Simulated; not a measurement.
A run of the program:

Contents of input.yaml:

```yaml
crystal:
  lattice:
    - [3.945789, 0.0, 0.0]
    - [0.0, 3.945789, 0.0]
    - [0.0, 0.0, 3.945789]
  atoms:
    - { symbol: La, position: [0.0, 0.0, 0.0] }
    - { symbol: Mg, position: [0.5, 0.5, 0.5] }
    - { symbol: O, position: [0.0, 0.5, 0.5] }
    - { symbol: O, position: [0.5, 0.0, 0.5] }
    - { symbol: O, position: [0.5, 0.5, 0.0] }
hamiltonian:
  xc: pbesol
  pseudopotentials: { kind: paw }
kpoints:
  mp_grid: { grid: [7, 7, 7] }
  band_path:
    path:
      - [[0.0, 0.0, 0.0], [0.0, 0.5, 0.0], [0.5, 0.5, 0.0], [0.0, 0.0, 0.0], [0.5, 0.5, 0.5], [0.0, 0.5, 0.0]]
      - [[0.5, 0.5, 0.0], [0.5, 0.5, 0.5]]
    npoints: 14
scf:
  occupations: { method: fermi_dirac, width: 0.05 }
  n_extra_bands: 12
output:
  forces: true
  stress: true
  eigenvalues: true
  fatbands: true
```

Potentials or basis: built-in PAW.

The run is started by

```sh
$ dft run input.yaml --threads 2 --pin off --max-ram 5632MiB --backend cpu --events-out ev --progress --plain --runs-dir out
```

Hardware: 2 threads of Intel(R) Xeon(R) Platinum 8375C CPU @ 2.90GHz (Ice Lake), on a shared host.

Problem. How long does it take, and how much memory?

Solution. Run time: 5.7 s on 2 threads of Intel(R) Xeon(R) Platinum 8375C CPU @ 2.90GHz (Ice Lake), with other jobs on the host, peak memory 0.41 GiB. Counts: scf iterations 7, plane waves 1213, k points 20, bands 32.
